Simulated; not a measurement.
**H8OSSi3: single points with varied inputs**

How do the results and run time of H8OSSi3 respond when the settings are drawn wide?

Method: the settings change from run to run; program: unnamed code, Gaussian basis.

## (1) The molecule

The structure was relaxed beforehand with PBE0-D4 in a triple-zeta def2 set.

13 atoms, charge 0, spin multiplicity 1.

Atoms are counted from 1 here; the program's logs count them from 0.

Bond lengths: O1–Si2 1.656 Å, O1–H6 0.963 Å, Si2–Si3 2.338 Å, Si2–Si4 2.345 Å, Si2–H7 1.496 Å, Si3–H8 1.489 Å, Si3–H9 1.487 Å, Si3–H10 1.487 Å, Si4–S5 2.160 Å, Si4–H11 1.488 Å, Si4–H12 1.486 Å, S5–H13 1.344 Å. Angles: Si2–O1–H6 114.5°, O1–Si2–Si3 109.0°, O1–Si2–Si4 106.1°, O1–Si2–H7 111.4°, Si3–Si2–Si4 114.3°, Si3–Si2–H7 109.4°, Si4–Si2–H7 106.7°, Si2–Si3–H8 108.2°, Si2–Si3–H9 111.7°, Si2–Si3–H10 110.3°, H8–Si3–H9 108.8°, H8–Si3–H10 108.7°, H9–Si3–H10 109.2°, Si2–Si4–S5 104.6°, Si2–Si4–H11 115.1°, Si2–Si4–H12 112.8°, S5–Si4–H11 111.3°, S5–Si4–H12 103.2° and more.

## (2) HF/6-31++G**

This run has atoms shaken by 0.03 Å, a grid of angular degree 11.

in.yaml

```yaml
crystal:
  periodic: [false, false, false]
  atoms:
    - {symbol: O, position_ang: [-0.444957, 0.374483, 1.763220]}
    - {symbol: Si, position_ang: [-0.374829, -0.419019, 0.466396]}
    - {symbol: Si, position_ang: [1.499873, -1.865630, 0.594921]}
    - {symbol: Si, position_ang: [-0.225127, 1.167577, -1.321439]}
    - {symbol: S, position_ang: [-1.599278, 2.694862, -0.708517]}
    - {symbol: H, position_ang: [-0.977295, 1.261953, 1.773005]}
    - {symbol: H, position_ang: [-1.573624, -1.322115, 0.182846]}
    - {symbol: H, position_ang: [1.570917, -2.633228, -0.572728]}
    - {symbol: H, position_ang: [1.362266, -2.758224, 1.797439]}
    - {symbol: H, position_ang: [2.721012, -1.018983, 0.726331]}
    - {symbol: H, position_ang: [-0.537829, 0.574224, -2.649344]}
    - {symbol: H, position_ang: [1.082048, 1.792173, -1.362686]}
    - {symbol: H, position_ang: [-2.669410, 1.926771, -0.743644]}
basis:
  gaussian: {orbitals: "6-31++G**", final_grid: {core_spheres: 5, valence_spheres: 4, degree: 11}}
hamiltonian: {xc: {name: HF}}
```

Launch:

```console
$ dft run in.yaml --threads 4 --pin off --events-out ev --progress --plain --max-ram 10444MiB
```

Standard output:

```text
Functional definition: HF
  name "HF"
  cite "Fock, Z. Phys. 61, 126 (1930) doi:10.1007/BF01340294"
  parent pbe
  exchange = exact_x
  correlation = 0
1876 factors; their error is unknown
mean field evaluation 1: about -36562.4355 eV, gradient 3.8e1 eV
mean field evaluation 2: about -36565.2857 eV, gradient 2.3e1 eV
mean field evaluation 4: about -36566.3705 eV, gradient 6.1e-1 eV
mean field evaluation 8: about -36567.5248 eV, gradient 8.1e-1 eV
mean field -36567.52525680 eV, -1343.8317668287 hartree, gradient 1.7e-5 eV, S^2 0.000000; 0 other end points of the search recorded, 0 dependent functions left out
reference -36567.52525680 eV, -1343.8317668287 hartree; 37, 37 occupied and 122, 122 virtual orbitals, 1876 factors
Total energy: -36567.52525680 eV, -1343.8317668287 hartree
```

Wall time 1.4 s (4 threads of Intel Xeon at 2.60GHz, shared host).

## (3) B3LYP5/def2-TZVPD

This run has charge +1, multiplicity 2.

in.yaml

```yaml
crystal:
  periodic: [false, false, false]
  atoms:
    - {symbol: O, position_ang: [-0.494530, 0.439850, 1.847648]}
    - {symbol: Si, position_ang: [-0.348193, -0.433158, 0.447917]}
    - {symbol: Si, position_ang: [1.511070, -1.839398, 0.620724]}
    - {symbol: Si, position_ang: [-0.210135, 1.137857, -1.288003]}
    - {symbol: S, position_ang: [-1.585509, 2.702961, -0.717116]}
    - {symbol: H, position_ang: [-0.933872, 1.290540, 1.744408]}
    - {symbol: H, position_ang: [-1.571070, -1.254833, 0.186331]}
    - {symbol: H, position_ang: [1.617815, -2.624979, -0.640007]}
    - {symbol: H, position_ang: [1.381868, -2.782510, 1.763235]}
    - {symbol: H, position_ang: [2.751111, -1.036181, 0.788586]}
    - {symbol: H, position_ang: [-0.523280, 0.610679, -2.643509]}
    - {symbol: H, position_ang: [1.100741, 1.836682, -1.329759]}
    - {symbol: H, position_ang: [-2.675717, 1.917689, -0.765757]}
basis:
  gaussian: {orbitals: def2-TZVPD}
total_charge: 1
magnetization: {spin_polarized: true, initial_magnetization: 1}
hamiltonian: {xc: {name: B3LYP5}}
output: {forces: true}
```

The command is unchanged.

Standard output, shortened:

```text
Functional definition: B3LYP5
  name "B3LYP5"
  cite "Stephens, Devlin, Chabalowski & Frisch, J. Phys. Chem. 98, 11623 (1994) doi:10.1021/j100096a001"
  cite "Becke, Phys. Rev. A 38, 3098 (1988) doi:10.1103/PhysRevA.38.3098"
  cite "Lee, Yang & Parr, Phys. Rev. B 37, 785 (1988) doi:10.1103/PhysRevB.37.785"
  cite "Vosko, Wilk & Nusair, Can. J. Phys. 58, 1200 (1980) doi:10.1139/p80-159"
[...]
1755 factors; their error is unknown
[...]
mean field -36635.32577444 eV, -1346.3233898949 hartree, gradient 5.2e-5 eV, S^2 0.757094; 3 other end points of the search recorded, 0 dependent functions left out
[...]
reference -36635.32614526 eV, -1346.3234035225 hartree; 37, 36 occupied and 250, 251 virtual orbitals, 1755 factors
Total energy: -36635.32614526 eV, -1346.3234035225 hartree
Atom 0 at    -0.494530     0.439850     1.847648 Å, force     0.150921    -0.060358    -0.808020 eV/Å
[...]
Atom 3 at    -0.210135     1.137857    -1.288003 Å, force     0.770005     1.330084    -1.436033 eV/Å
Atom 4 at    -1.585509     2.702961    -0.717116 Å, force     0.163287    -0.337586     0.126714 eV/Å
Atom 5 at    -0.933872     1.290540     1.744408 Å, force    -0.078638     0.027511     0.552357 eV/Å
Atom 6 at    -1.571070    -1.254833     0.186331 Å, force     0.072250     0.265603    -0.135373 eV/Å
Atom 7 at     1.617815    -2.624979    -0.640007 Å, force    -0.218097     0.193725     0.055742 eV/Å
Atom 8 at     1.381868    -2.782510     1.763235 Å, force    -0.428364     0.258960     0.037323 eV/Å
Atom 9 at     2.751111    -1.036181     0.788586 Å, force    -0.257066     0.085697    -0.015334 eV/Å
Atom 10 at    -0.523280     0.610679    -2.643509 Å, force    -0.219031    -0.270205     0.277766 eV/Å
Atom 11 at     1.100741     1.836682    -1.329759 Å, force    -0.144085    -0.142288     0.169535 eV/Å
Atom 12 at    -2.675717     1.917689    -0.765757 Å, force    -0.263344     0.036417    -0.184654 eV/Å
Dipole moment:    -0.285258     0.185000    -0.480008 e Å
```

Wall time 26 s (4 threads of Intel Xeon at 2.60GHz, shared host); peak memory 1.4 GiB.

Largest force 2.187 eV/Å, ⟨S²⟩ 0.757.

## (4) B2PLYP/x2c-TZVPPall

This run has atoms shaken by 0.15 Å, a point charge of 2.00 e beside it.

in.yaml

```yaml
crystal:
  periodic: [false, false, false]
  atoms:
    - {symbol: O, position_ang: [-0.592359, 0.358688, 2.057166]}
    - {symbol: Si, position_ang: [-0.184788, -0.024516, 0.446259]}
    - {symbol: Si, position_ang: [1.445313, -1.809745, 0.654020]}
    - {symbol: Si, position_ang: [-0.012451, 1.044801, -1.579431]}
    - {symbol: S, position_ang: [-1.701896, 2.690162, -0.662572]}
    - {symbol: H, position_ang: [-0.995514, 1.610553, 1.636195]}
    - {symbol: H, position_ang: [-1.744655, -1.255443, 0.342012]}
    - {symbol: H, position_ang: [1.724334, -2.746286, -0.604963]}
    - {symbol: H, position_ang: [1.317935, -2.853665, 1.861608]}
    - {symbol: H, position_ang: [2.687229, -1.036659, 0.700032]}
    - {symbol: H, position_ang: [-0.624580, 0.643831, -2.290104]}
    - {symbol: H, position_ang: [1.153076, 1.820018, -1.318666]}
    - {symbol: H, position_ang: [-2.547144, 1.971104, -0.883547]}
basis:
  gaussian: {orbitals: x2c-TZVPPall, point_charges: [{charge: 2.00, position_ang: [6.212, -0.516, -0.143]}]}
hamiltonian: {xc: {name: B2PLYP}}
```

Same command.

Standard output, shortened:

```text
Functional definition: B2PLYP
  name "B2PLYP"
  cite "Grimme, J. Chem. Phys. 124, 034108 (2006) doi:10.1063/1.2148954"
  cite "Becke, Phys. Rev. A 38, 3098 (1988) doi:10.1103/PhysRevA.38.3098"
  cite "Lee, Yang & Parr, Phys. Rev. B 37, 785 (1988) doi:10.1103/PhysRevB.37.785"
[...]
1792 factors; integrals over basis functions are off by at most 1.2e-3 eV
[...]
mean field -36697.79247873 eV, -1348.6189989361 hartree, gradient 3.1e-6 eV, S^2 0.000000; 0 other end points of the search recorded, 0 dependent functions left out
21 core orbitals not correlated: weight in the atoms' cores, before any rotation towards them, 1.000 or more for the frozen orbitals, at most 0.000 for the correlated occupied ones
reference -36697.79269675 eV, -1348.6190069482 hartree; 16, 16 occupied and 274, 274 virtual orbitals, 1792 factors
second order -28.35041574 eV of doubles, -0.00000000 eV of singles
Total energy: -36705.44730900 eV, -1348.9003087599 hartree
Relativity: scalar
```

Run time: 11 s. Hardware: 4 threads of Intel Xeon at 2.60GHz, shared host; peak memory 0.96 GiB.

## (5) PBE0-DH/x2c-TZVPPall

in.yaml

```yaml
crystal:
  periodic: [false, false, false]
  atoms:
    - {symbol: O, position_ang: [-0.494530, 0.439850, 1.847648]}
    - {symbol: Si, position_ang: [-0.348193, -0.433158, 0.447917]}
    - {symbol: Si, position_ang: [1.511070, -1.839398, 0.620724]}
    - {symbol: Si, position_ang: [-0.210135, 1.137857, -1.288003]}
    - {symbol: S, position_ang: [-1.585509, 2.702961, -0.717116]}
    - {symbol: H, position_ang: [-0.933872, 1.290540, 1.744408]}
    - {symbol: H, position_ang: [-1.571070, -1.254833, 0.186331]}
    - {symbol: H, position_ang: [1.617815, -2.624979, -0.640007]}
    - {symbol: H, position_ang: [1.381868, -2.782510, 1.763235]}
    - {symbol: H, position_ang: [2.751111, -1.036181, 0.788586]}
    - {symbol: H, position_ang: [-0.523280, 0.610679, -2.643509]}
    - {symbol: H, position_ang: [1.100741, 1.836682, -1.329759]}
    - {symbol: H, position_ang: [-2.675717, 1.917689, -0.765757]}
basis:
  gaussian: {orbitals: x2c-TZVPPall}
hamiltonian: {xc: {name: PBE0-DH}}
output: {forces: true}
```

Same command.

Standard output, shortened:

```text
Functional definition: PBE0-DH
  name "PBE0-DH"
  cite "Brémond & Adamo, J. Chem. Phys. 135, 024106 (2011) doi:10.1063/1.3604569"
  cite "Perdew, Burke & Ernzerhof, Phys. Rev. Lett. 77, 3865 (1996) doi:10.1103/PhysRevLett.77.3865"
[...]
1796 factors; integrals over basis functions are off by at most 9.5e-4 eV
[...]
mean field -36708.52279421 eV, -1349.0133307568 hartree, gradient 7.9e-6 eV, S^2 0.000000; 0 other end points of the search recorded, 0 dependent functions left out
21 core orbitals not correlated: weight in the atoms' cores, before any rotation towards them, 1.000 or more for the frozen orbitals, at most 0.000 for the correlated occupied ones
reference -36708.52282041 eV, -1349.0133317195 hartree; 16, 16 occupied and 274, 274 virtual orbitals, 1796 factors
second order -26.87060114 eV of doubles, -0.00000000 eV of singles
[...]
Atom 3 at    -0.210135     1.137857    -1.288003 Å, force    -0.001070     0.070073    -0.043840 eV/Å
Atom 4 at    -1.585509     2.702961    -0.717116 Å, force    -0.077796    -0.163929    -0.046382 eV/Å
Atom 5 at    -0.933872     1.290540     1.744408 Å, force     0.148880    -0.298087     0.028936 eV/Å
Atom 6 at    -1.571070    -1.254833     0.186331 Å, force     0.098101     0.064252     0.027676 eV/Å
Atom 7 at     1.617815    -2.624979    -0.640007 Å, force    -0.005539     0.059571     0.098651 eV/Å
Atom 8 at     1.381868    -2.782510     1.763235 Å, force     0.010421     0.075638    -0.091258 eV/Å
Atom 9 at     2.751111    -1.036181     0.788586 Å, force    -0.096323    -0.065064    -0.012974 eV/Å
Atom 10 at    -0.523280     0.610679    -2.643509 Å, force     0.024205     0.043682     0.111442 eV/Å
Atom 11 at     1.100741     1.836682    -1.329759 Å, force    -0.101155    -0.057720     0.000014 eV/Å
Atom 12 at    -2.675717     1.917689    -0.765757 Å, force     0.141649     0.097932     0.005425 eV/Å
Dipole moment:    -0.116085    -0.062403    -0.178017 e Å
```

Wall time 25 s (4 threads of Intel Xeon at 2.60GHz, shared host); peak memory 1.1 GiB.

Largest force 0.334 eV/Å, dipole 1.06 D.

## (6) BLYP/cc-pVTZ-DK

Set apart from the defaults: charge +1, multiplicity 2, coordinates scaled by 0.92, D3(BJ) dispersion.

in.yaml

```yaml
crystal:
  periodic: [false, false, false]
  atoms:
    - {symbol: O, position_ang: [-0.454968, 0.404662, 1.699836]}
    - {symbol: Si, position_ang: [-0.320338, -0.398506, 0.412084]}
    - {symbol: Si, position_ang: [1.390184, -1.692246, 0.571066]}
    - {symbol: Si, position_ang: [-0.193324, 1.046828, -1.184962]}
    - {symbol: S, position_ang: [-1.458668, 2.486724, -0.659747]}
    - {symbol: H, position_ang: [-0.859162, 1.187296, 1.604855]}
    - {symbol: H, position_ang: [-1.445384, -1.154446, 0.171425]}
    - {symbol: H, position_ang: [1.488390, -2.414981, -0.588807]}
    - {symbol: H, position_ang: [1.271318, -2.559909, 1.622176]}
    - {symbol: H, position_ang: [2.531022, -0.953287, 0.725499]}
    - {symbol: H, position_ang: [-0.481418, 0.561825, -2.432029]}
    - {symbol: H, position_ang: [1.012681, 1.689747, -1.223378]}
    - {symbol: H, position_ang: [-2.461659, 1.764274, -0.704496]}
basis:
  gaussian: {orbitals: cc-pVTZ-DK}
total_charge: 1
magnetization: {spin_polarized: true, initial_magnetization: 1}
hamiltonian: {xc: {name: BLYP}, dispersion: d3bj}
```

Same command.

Standard output:

```text
Functional definition: BLYP
  name "BLYP"
  cite "Becke, Phys. Rev. A 38, 3098 (1988) doi:10.1103/PhysRevA.38.3098"
  cite "Lee, Yang & Parr, Phys. Rev. B 37, 785 (1988) doi:10.1103/PhysRevB.37.785"
  parameter beta = 0.0042
  parameter a = 0.04918
  parameter b = 0.132
  parameter c = 0.2533
  parameter d = 0.349
  exchange = b88_x(beta = beta)
  correlation = lyp_c(a = a, b = b, c = c, d = d)
1724 factors; their error is unknown
mean field evaluation 1: about -36702.4230 eV, gradient 6.5e1 eV
mean field evaluation 2: about -36512.1782 eV, gradient 1.5e2 eV
mean field evaluation 4: about -36713.9333 eV, gradient 2.4e1 eV
mean field evaluation 8: about -36718.0082 eV, gradient 1.7e0 eV
mean field evaluation 16: about -36717.9378 eV, gradient 4.6e-3 eV
mean field evaluation 32: about -36717.7833 eV, gradient 2.0e0 eV
mean field -36717.93783275 eV, -1349.3593270412 hartree, gradient 2.5e-5 eV, S^2 0.752577; 6 other end points of the search recorded, 0 dependent functions left out
reference -36717.93826836 eV, -1349.3593430498 hartree; 37, 36 occupied and 241, 242 virtual orbitals, 1724 factors
Total energy: -36718.85864910 eV, -1349.3931664180 hartree
Relativity: scalar
```

It took 13 s on 4 threads of Intel Xeon at 2.60GHz, shared host; peak memory 0.7 GiB.

⟨S²⟩ 0.753.

## (7) PBE0/STO-3G

This run has atoms shaken by 0.15 Å, density fitting with def2-universal-jkfit, D4 dispersion.

in.yaml

```yaml
crystal:
  periodic: [false, false, false]
  atoms:
    - {symbol: O, position_ang: [-0.634231, 0.379853, 1.835129]}
    - {symbol: Si, position_ang: [-0.410053, -0.579948, 0.435428]}
    - {symbol: Si, position_ang: [1.520866, -1.885692, 0.899881]}
    - {symbol: Si, position_ang: [-0.073390, 1.035438, -1.323516]}
    - {symbol: S, position_ang: [-1.331506, 2.893644, -0.737667]}
    - {symbol: H, position_ang: [-0.923699, 1.304725, 1.664213]}
    - {symbol: H, position_ang: [-1.388106, -1.152611, 0.087016]}
    - {symbol: H, position_ang: [1.585685, -2.539201, -0.743538]}
    - {symbol: H, position_ang: [1.129977, -2.864096, 1.773104]}
    - {symbol: H, position_ang: [2.476729, -1.109951, 0.882009]}
    - {symbol: H, position_ang: [-0.355033, 0.786271, -2.755753]}
    - {symbol: H, position_ang: [1.041236, 1.768773, -1.290766]}
    - {symbol: H, position_ang: [-2.316696, 1.966423, -1.221250]}
basis:
  gaussian: {orbitals: STO-3G, fitting: {mean_field: def2-universal-jkfit}}
hamiltonian: {xc: {name: PBE0}, dispersion: d4}
```

Launched as before.

Standard output:

```text
Functional definition: PBE0
  name "PBE0"
  cite "Adamo & Barone, J. Chem. Phys. 110, 6158 (1999) doi:10.1063/1.478522"
  cite "Perdew, Burke & Ernzerhof, Phys. Rev. Lett. 77, 3865 (1996) doi:10.1103/PhysRevLett.77.3865"
  parent pbe
  parameter a = 0.25
  parameter kappa = 0.804
  parameter beta = 0.06672455060314922
  exchange = (1 - a)*pbe_x(kappa = kappa, mu = beta*pi^2/3) + a*exact_x
  correlation = pbe_c(beta = beta)
733 factors; integrals over basis functions are off by at most 8.7e-3 eV
mean field evaluation 1: about -36200.8755 eV, gradient 2.9e1 eV
mean field evaluation 2: about -36198.8310 eV, gradient 4.0e1 eV
mean field evaluation 4: about -36204.0647 eV, gradient 1.2e0 eV
mean field evaluation 8: about -36204.0710 eV, gradient 8.1e-3 eV
mean field -36204.07095572 eV, -1330.4750676222 hartree, gradient 1.5e-5 eV, S^2 0.000000; 0 other end points of the search recorded, 0 dependent functions left out
reference -36204.07097501 eV, -1330.4750683309 hartree; 37, 37 occupied and 12, 12 virtual orbitals, 733 factors
Total energy: -36204.39492420 eV, -1330.4869732442 hartree
```

It took 0.75 s on 4 threads of Intel Xeon at 2.60GHz, shared host.

## (8) B2GP-PLYP/aug-cc-pVTZ

Set apart from the defaults: atoms shaken by 0.08 Å.

in.yaml

```yaml
crystal:
  periodic: [false, false, false]
  atoms:
    - {symbol: O, position_ang: [-0.512911, 0.480934, 1.865442]}
    - {symbol: Si, position_ang: [-0.323273, -0.376040, 0.549255]}
    - {symbol: Si, position_ang: [1.466473, -1.901334, 0.667910]}
    - {symbol: Si, position_ang: [-0.391974, 1.247786, -1.434772]}
    - {symbol: S, position_ang: [-1.472218, 2.792370, -0.668706]}
    - {symbol: H, position_ang: [-0.900338, 1.331134, 1.659325]}
    - {symbol: H, position_ang: [-1.528669, -1.196148, 0.310310]}
    - {symbol: H, position_ang: [1.661947, -2.547301, -0.567053]}
    - {symbol: H, position_ang: [1.355715, -2.704531, 1.844622]}
    - {symbol: H, position_ang: [2.845787, -1.076559, 0.857007]}
    - {symbol: H, position_ang: [-0.558342, 0.567815, -2.748721]}
    - {symbol: H, position_ang: [1.219816, 1.890903, -1.309177]}
    - {symbol: H, position_ang: [-2.606006, 2.079936, -0.829672]}
basis:
  gaussian: {orbitals: aug-cc-pVTZ}
hamiltonian: {xc: {name: B2GP-PLYP}}
output: {forces: true}
```

Same command.

Standard output, shortened:

```text
Functional definition: B2GP-PLYP
  name "B2GP-PLYP"
  cite "Karton, Tarnopolsky, Lamère, Schatz & Martin, J. Phys. Chem. A 112, 12868 (2008) doi:10.1021/jp801805p"
  cite "Becke, Phys. Rev. A 38, 3098 (1988) doi:10.1103/PhysRevA.38.3098"
  cite "Lee, Yang & Parr, Phys. Rev. B 37, 785 (1988) doi:10.1103/PhysRevB.37.785"
[...]
2394 factors; integrals over basis functions are off by at most 1.3e-3 eV
[...]
mean field -36619.58613009 eV, -1345.7449686338 hartree, gradient 5.1e-6 eV, S^2 0.000000; 0 other end points of the search recorded, 0 dependent functions left out
21 core orbitals not correlated: weight in the atoms' cores, before any rotation towards them, 1.000 or more for the frozen orbitals, at most 0.000 for the correlated occupied ones
reference -36619.58632552 eV, -1345.7449758158 hartree; 16, 16 occupied and 393, 393 virtual orbitals, 2394 factors
[...]
Atom 3 at    -0.391974     1.247786    -1.434772 Å, force     4.972847    -2.106743     1.373510 eV/Å
Atom 4 at    -1.472218     2.792370    -0.668706 Å, force    -1.699103     1.464518     0.180332 eV/Å
Atom 5 at    -0.900338     1.331134     1.659325 Å, force    -0.117193     0.411011     0.345021 eV/Å
Atom 6 at    -1.528669    -1.196148     0.310310 Å, force    -0.282194    -0.274863     0.027628 eV/Å
Atom 7 at     1.661947    -2.547301    -0.567053 Å, force    -0.061123    -1.032945    -1.226835 eV/Å
Atom 8 at     1.355715    -2.704531     1.844622 Å, force    -0.157190    -0.878327     0.628699 eV/Å
Atom 9 at     2.845787    -1.076559     0.857007 Å, force    -1.546282    -0.837884    -0.146219 eV/Å
Atom 10 at    -0.558342     0.567815    -2.748721 Å, force    -0.317581     0.513214     0.019597 eV/Å
Atom 11 at     1.219816     1.890903    -1.309177 Å, force    -2.470126    -0.875833    -0.529031 eV/Å
Atom 12 at    -2.606006     2.079936    -0.829672 Å, force    -0.125266     0.321627     0.220036 eV/Å
Dipole moment:    -0.374962     0.020070    -0.257966 e Å
```

Run time: 70 s. Hardware: 4 threads of Intel Xeon at 2.60GHz, shared host; peak memory 2.6 GiB.

Largest force 5.573 eV/Å, dipole 2.19 D.

(Continued in part 2 of 2.)
